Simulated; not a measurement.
**The tantalum atom (quartet): density functionals in def2-TZVPP**

Aim: run the tantalum atom (quartet) with a set of functionals in one basis and compare levels, spin and time.

The runs use an electronic-structure code, Gaussian basis; def2-TZVPP, all electrons in the functionals, frozen cores in the correlation of double hybrids and RPA.

The runs, in order: SPW92, PBE, BLYP, revPBE, r2SCAN, B97M-V, PBE0, B3LYP, r2SCANh, r2SCAN0, BHLYP, CAM-B3LYP, wB97X-V, wB97M-V, HSE06, B2PLYP, PBE-QIDH, RPA-PBE.

**1. The atom**

A free atom, in its lowest state of this spin that the program finds. No spin-orbit coupling is included. Elements past krypton take def2 core potentials.

1 atom, charge 0, spin multiplicity 4.

No dispersion term is added; B97M-V, wB97X-V, wB97M-V hold VV10 nonlocal correlation. B3LYP takes the VWN-RPA correlation. HSE06 is the plane-wave form.

**2. SPW92 (unrestricted)**

Contents of in.yaml:

```yaml
crystal:
  periodic: [false, false, false]
  atoms:
    - {symbol: Ta, position_ang: [0.000000, 0.000000, 0.000000]}
basis:
  gaussian: {orbitals: def2-TZVPP}
magnetization: {spin_polarized: true, initial_magnetization: 3}
hamiltonian: {xc: {name: SPW92}}
```

The run is started by

```sh
$ dft run in.yaml --threads 1 --pin off --events-out ev --progress --plain --max-ram 3916MiB
```

The program printed:

```text
Functional definition: SPW92
  name "SPW92"
  cite "Dirac, Proc. Camb. Phil. Soc. 26, 376 (1930) doi:10.1017/S0305004100016108"
  cite "Slater, Phys. Rev. 81, 385 (1951) doi:10.1103/PhysRev.81.385"
  cite "Perdew & Wang, Phys. Rev. B 45, 13244 (1992) doi:10.1103/PhysRevB.45.13244"
  exchange = slater_x
  correlation = pw_c
337 factors; their error is unknown
mean field evaluation 1: about -1541.9291 eV, gradient 8.5e0 eV
mean field evaluation 2: about -1541.3595 eV, gradient 1.4e1 eV
mean field evaluation 4: about -1541.9767 eV, gradient 7.5e0 eV
mean field evaluation 8: about -1542.7371 eV, gradient 9.8e-2 eV
mean field evaluation 16: about -1542.7310 eV, gradient 1.7e-3 eV
mean field evaluation 32: about -1542.7306 eV, gradient 3.9e-2 eV
mean field evaluation 64: about -1542.7310 eV, gradient 9.4e-3 eV
mean field evaluation 96: about -1539.4305 eV, gradient 1.0e1 eV
mean field evaluation 128: about -1542.6540 eV, gradient 7.6e-1 eV
mean field evaluation 160: about -1542.7310 eV, gradient 2.0e-4 eV
mean field -1542.73096421 eV, -56.6943172341 hartree, gradient 2.0e-6 eV, S^2 3.755563; 10 other end points of the search recorded, 0 dependent functions left out
reference -1542.73098756 eV, -56.6943180924 hartree; 8, 5 occupied and 48, 51 virtual orbitals, 337 factors
Total energy: -1542.73098756 eV, -56.6943180924 hartree
```

Run time: 4.9 s. Hardware: 1 thread of Intel Xeon, shared host.

From the report: ⟨S²⟩ of the determinant 3.756 (pure quartet: 3.75).

**3. PBE (unrestricted)**

in.yaml, as its differences from that of step 2:

```diff
@@ -7,2 +7,3 @@
 magnetization: {spin_polarized: true, initial_magnetization: 3}
-hamiltonian: {xc: {name: SPW92}}
+hamiltonian: {xc: {name: PBE}}
+output: {orbitals: {seedname: orbitals}}
```

Launched as before.

The program printed, cut to the lines that bear on the results:

```text
Functional definition: PBE
  name "PBE"
  cite "Perdew, Burke & Ernzerhof, Phys. Rev. Lett. 77, 3865 (1996) doi:10.1103/PhysRevLett.77.3865"
  parent pbe
[...]
337 factors; their error is unknown
[...]
mean field -1547.18001768 eV, -56.8578169334 hartree, gradient 8.9e-6 eV, S^2 3.756245; 23 other end points of the search recorded, 0 dependent functions left out
reference -1547.18004218 eV, -56.8578178337 hartree; 8, 5 occupied and 48, 51 virtual orbitals, 337 factors
Total energy: -1547.18004218 eV, -56.8578178337 hartree
```

It took 20 s on 1 thread of Intel Xeon, shared host.

From the report: ⟨S²⟩ of the determinant 3.756 (pure quartet: 3.75).

**4. BLYP (unrestricted)**

in.yaml, as its differences from that of step 3:

```diff
@@ -7,3 +7,2 @@
 magnetization: {spin_polarized: true, initial_magnetization: 3}
-hamiltonian: {xc: {name: PBE}}
-output: {orbitals: {seedname: orbitals}}
+hamiltonian: {xc: {name: BLYP}}
```

Launched as before.

The program printed, cut to the lines that bear on the results:

```text
Functional definition: BLYP
  name "BLYP"
  cite "Becke, Phys. Rev. A 38, 3098 (1988) doi:10.1103/PhysRevA.38.3098"
  cite "Lee, Yang & Parr, Phys. Rev. B 37, 785 (1988) doi:10.1103/PhysRevB.37.785"
[...]
337 factors; their error is unknown
[...]
mean field -1546.28937148 eV, -56.8250862892 hartree, gradient 2.0e-5 eV, S^2 3.754963; 22 other end points of the search recorded, 0 dependent functions left out
reference -1546.28955895 eV, -56.8250931787 hartree; 8, 5 occupied and 48, 51 virtual orbitals, 337 factors
Total energy: -1546.28955895 eV, -56.8250931787 hartree
```

It took 16 s on 1 thread of Intel Xeon, shared host.

From the report: ⟨S²⟩ of the determinant 3.755 (pure quartet: 3.75).

**5. revPBE (unrestricted)**

in.yaml, as its differences from that of step 4:

```diff
@@ -7,2 +7,2 @@
 magnetization: {spin_polarized: true, initial_magnetization: 3}
-hamiltonian: {xc: {name: BLYP}}
+hamiltonian: {xc: {name: revPBE}}
```

Same command.

The program printed, cut to the lines that bear on the results:

```text
Functional definition: revPBE
  name "revPBE"
  cite "Zhang & Yang, Phys. Rev. Lett. 80, 890 (1998) doi:10.1103/PhysRevLett.80.890"
  cite "Perdew, Burke & Ernzerhof, Phys. Rev. Lett. 77, 3865 (1996) doi:10.1103/PhysRevLett.77.3865"
[...]
337 factors; their error is unknown
[...]
mean field -1548.24031672 eV, -56.8967822043 hartree, gradient 6.9e-6 eV, S^2 3.757808; 25 other end points of the search recorded, 0 dependent functions left out
reference -1548.24034709 eV, -56.8967833206 hartree; 8, 5 occupied and 48, 51 virtual orbitals, 337 factors
Total energy: -1548.24034709 eV, -56.8967833206 hartree
```

Run time: 18 s. Hardware: 1 thread of Intel Xeon, shared host.

From the report: ⟨S²⟩ of the determinant 3.758 (pure quartet: 3.75).

**6. r2SCAN (unrestricted)**

in.yaml, as its differences from that of step 5:

```diff
@@ -7,2 +7,2 @@
 magnetization: {spin_polarized: true, initial_magnetization: 3}
-hamiltonian: {xc: {name: revPBE}}
+hamiltonian: {xc: {name: r2SCAN}}
```

Launched as before.

The program printed, cut to the lines that bear on the results:

```text
Functional definition: r2SCAN
  name "r2SCAN"
  cite "Furness, Kaplan, Ning, Perdew & Sun, J. Phys. Chem. Lett. 11, 8208 (2020) doi:10.1021/acs.jpclett.0c02405"
  cite "Furness, Kaplan, Ning, Perdew & Sun, J. Phys. Chem. Lett. 11, 9248 (2020) doi:10.1021/acs.jpclett.0c03077"
  parent r2scan
[...]
337 factors; their error is unknown
[...]
mean field -1547.23818147 eV, -56.8599544133 hartree, gradient 9.6e-6 eV, S^2 3.775176; 12 other end points of the search recorded, 0 dependent functions left out
reference -1547.23820029 eV, -56.8599551050 hartree; 8, 5 occupied and 48, 51 virtual orbitals, 337 factors
Total energy: -1547.23820029 eV, -56.8599551050 hartree
```

Wall time 24 s (1 thread of Intel Xeon, shared host).

From the report: ⟨S²⟩ of the determinant 3.775 (pure quartet: 3.75).

**7. B97M-V (unrestricted)**

in.yaml, as its differences from that of step 6:

```diff
@@ -7,2 +7,2 @@
 magnetization: {spin_polarized: true, initial_magnetization: 3}
-hamiltonian: {xc: {name: r2SCAN}}
+hamiltonian: {xc: {name: B97M-V}}
```

Same command.

The program printed, cut to the lines that bear on the results:

```text
Functional definition: B97M-V
  name "B97M-V"
  cite "Mardirossian & Head-Gordon, J. Chem. Phys. 142, 074111 (2015) doi:10.1063/1.4907719"
  cite "Becke, J. Chem. Phys. 107, 8554 (1997) doi:10.1063/1.475007"
  cite "Vydrov & Van Voorhis, J. Chem. Phys. 133, 244103 (2010) doi:10.1063/1.3521275"
  # Of w^i u^j: cxij and so on, Table III.
[...]
  gx(w, u) = cx00 + cx01*u + cx02*u^2 + (cx10 + cx11*u)*w
  gss(w, u) = css00 + css02*u^2 + css10*w + (css32*w^3 + css42*w^4)*u^2
  gos(w, u) = cos00 + cos01*u + cos03*u^3 + cos10*w + cos32*w^3*u^2
[...]
      + integral(e_c_pw_mod_opposite_spin*gos(b97_w_opposite, b97_u_opposite)) + vv10(b, c)
337 factors; their error is unknown
[...]
mean field -1546.60354886 eV, -56.8366320949 hartree, gradient 3.4e-5 eV, S^2 3.760354; 12 other end points of the search recorded, 0 dependent functions left out
reference -1546.60358478 eV, -56.8366334152 hartree; 8, 5 occupied and 48, 51 virtual orbitals, 337 factors
Total energy: -1546.60358478 eV, -56.8366334152 hartree
```

Run time: 25 s. Hardware: 1 thread of Intel Xeon, shared host; peak memory 0.25 GiB.

From the report: ⟨S²⟩ of the determinant 3.760 (pure quartet: 3.75).

**8. PBE0 (unrestricted)**

in.yaml, as its differences from that of step 7:

```diff
@@ -7,2 +7,3 @@
 magnetization: {spin_polarized: true, initial_magnetization: 3}
-hamiltonian: {xc: {name: B97M-V}}
+hamiltonian: {xc: {name: PBE0}}
+output: {orbitals: {seedname: orbitals}}
```

The command is unchanged.

The program printed:

```text
Functional definition: PBE0
  name "PBE0"
  cite "Adamo & Barone, J. Chem. Phys. 110, 6158 (1999) doi:10.1063/1.478522"
  cite "Perdew, Burke & Ernzerhof, Phys. Rev. Lett. 77, 3865 (1996) doi:10.1103/PhysRevLett.77.3865"
  parent pbe
  parameter a = 0.25
  parameter kappa = 0.804
  parameter beta = 0.06672455060314922
  exchange = (1 - a)*pbe_x(kappa = kappa, mu = beta*pi^2/3) + a*exact_x
  correlation = pbe_c(beta = beta)
408 factors; their error is unknown
mean field evaluation 1: about -1545.9419 eV, gradient 5.9e0 eV
mean field evaluation 2: about -1546.1309 eV, gradient 2.7e0 eV
mean field evaluation 4: about -1546.1988 eV, gradient 3.9e-1 eV
mean field evaluation 8: about -1546.2389 eV, gradient 9.6e-2 eV
mean field evaluation 16: about -1546.2385 eV, gradient 2.4e-3 eV
mean field evaluation 32: about -1546.1231 eV, gradient 4.5e-1 eV
mean field -1546.23853658 eV, -56.8232181413 hartree, gradient 1.2e-5 eV, S^2 3.757871; 5 other end points of the search recorded, 0 dependent functions left out
reference -1546.23855467 eV, -56.8232188060 hartree; 8, 5 occupied and 48, 51 virtual orbitals, 408 factors
Total energy: -1546.23855467 eV, -56.8232188060 hartree
```

Run time: 3 s. Hardware: 1 thread of Intel Xeon, shared host.

From the report: ⟨S²⟩ of the determinant 3.758 (pure quartet: 3.75).

**9. B3LYP (unrestricted)**

in.yaml, as its differences from that of step 8:

```diff
@@ -7,3 +7,2 @@
 magnetization: {spin_polarized: true, initial_magnetization: 3}
-hamiltonian: {xc: {name: PBE0}}
-output: {orbitals: {seedname: orbitals}}
+hamiltonian: {xc: {name: B3LYP}}
```

Same command.

The program printed, cut to the lines that bear on the results:

```text
Functional definition: B3LYP
  name "B3LYP"
  cite "Stephens, Devlin, Chabalowski & Frisch, J. Phys. Chem. 98, 11623 (1994) doi:10.1021/j100096a001"
  cite "Becke, Phys. Rev. A 38, 3098 (1988) doi:10.1103/PhysRevA.38.3098"
  cite "Lee, Yang & Parr, Phys. Rev. B 37, 785 (1988) doi:10.1103/PhysRevB.37.785"
  cite "Vosko, Wilk & Nusair, Can. J. Phys. 58, 1200 (1980) doi:10.1139/p80-159"
[...]
374 factors; their error is unknown
[...]
mean field -1547.32056589 eV, -56.8629819848 hartree, gradient 1.3e-5 eV, S^2 3.755849; 6 other end points of the search recorded, 0 dependent functions left out
reference -1547.32070585 eV, -56.8629871282 hartree; 8, 5 occupied and 48, 51 virtual orbitals, 374 factors
Total energy: -1547.32070585 eV, -56.8629871282 hartree
```

It took 2.3 s on 1 thread of Intel Xeon, shared host.

From the report: ⟨S²⟩ of the determinant 3.756 (pure quartet: 3.75).

**10. r2SCANh (unrestricted)**

in.yaml, as its differences from that of step 9:

```diff
@@ -7,2 +7,2 @@
 magnetization: {spin_polarized: true, initial_magnetization: 3}
-hamiltonian: {xc: {name: B3LYP}}
+hamiltonian: {xc: {name: r2SCANh}}
```

Launched as before.

The program printed, cut to the lines that bear on the results:

```text
Functional definition: r2SCANh
  name "r2SCANh"
  cite "Bursch, Neugebauer, Ehlert & Grimme, J. Chem. Phys. 156, 134105 (2022) doi:10.1063/5.0086040"
  cite "Furness, Kaplan, Ning, Perdew & Sun, J. Phys. Chem. Lett. 11, 8208 (2020) doi:10.1021/acs.jpclett.0c02405"
  cite "Furness, Kaplan, Ning, Perdew & Sun, J. Phys. Chem. Lett. 11, 9248 (2020) doi:10.1021/acs.jpclett.0c03077"
  parent r2scan
[...]
337 factors; their error is unknown
[...]
mean field -1546.79240975 eV, -56.8435726046 hartree, gradient 1.4e-5 eV, S^2 3.774051; 6 other end points of the search recorded, 0 dependent functions left out
reference -1546.79242678 eV, -56.8435732305 hartree; 8, 5 occupied and 48, 51 virtual orbitals, 337 factors
Total energy: -1546.79242678 eV, -56.8435732305 hartree
```

It took 7.5 s on 1 thread of Intel Xeon, shared host.

From the report: ⟨S²⟩ of the determinant 3.774 (pure quartet: 3.75).

**11. r2SCAN0 (unrestricted)**

in.yaml, as its differences from that of step 10:

```diff
@@ -7,2 +7,2 @@
 magnetization: {spin_polarized: true, initial_magnetization: 3}
-hamiltonian: {xc: {name: r2SCANh}}
+hamiltonian: {xc: {name: r2SCAN0}}
```

The command is unchanged.

The program printed, cut to the lines that bear on the results:

```text
Functional definition: r2SCAN0
  name "r2SCAN0"
  cite "Bursch, Neugebauer, Ehlert & Grimme, J. Chem. Phys. 156, 134105 (2022) doi:10.1063/5.0086040"
  cite "Furness, Kaplan, Ning, Perdew & Sun, J. Phys. Chem. Lett. 11, 8208 (2020) doi:10.1021/acs.jpclett.0c02405"
  cite "Furness, Kaplan, Ning, Perdew & Sun, J. Phys. Chem. Lett. 11, 9248 (2020) doi:10.1021/acs.jpclett.0c03077"
  parent r2scan
[...]
408 factors; their error is unknown
[...]
mean field -1546.12941189 eV, -56.8192078827 hartree, gradient 2.6e-5 eV, S^2 3.772377; 6 other end points of the search recorded, 0 dependent functions left out
reference -1546.12942623 eV, -56.8192084096 hartree; 8, 5 occupied and 48, 51 virtual orbitals, 408 factors
Total energy: -1546.12942623 eV, -56.8192084096 hartree
```

It took 7.5 s on 1 thread of Intel Xeon, shared host.

From the report: ⟨S²⟩ of the determinant 3.772 (pure quartet: 3.75).

[end of part 1 of 2]
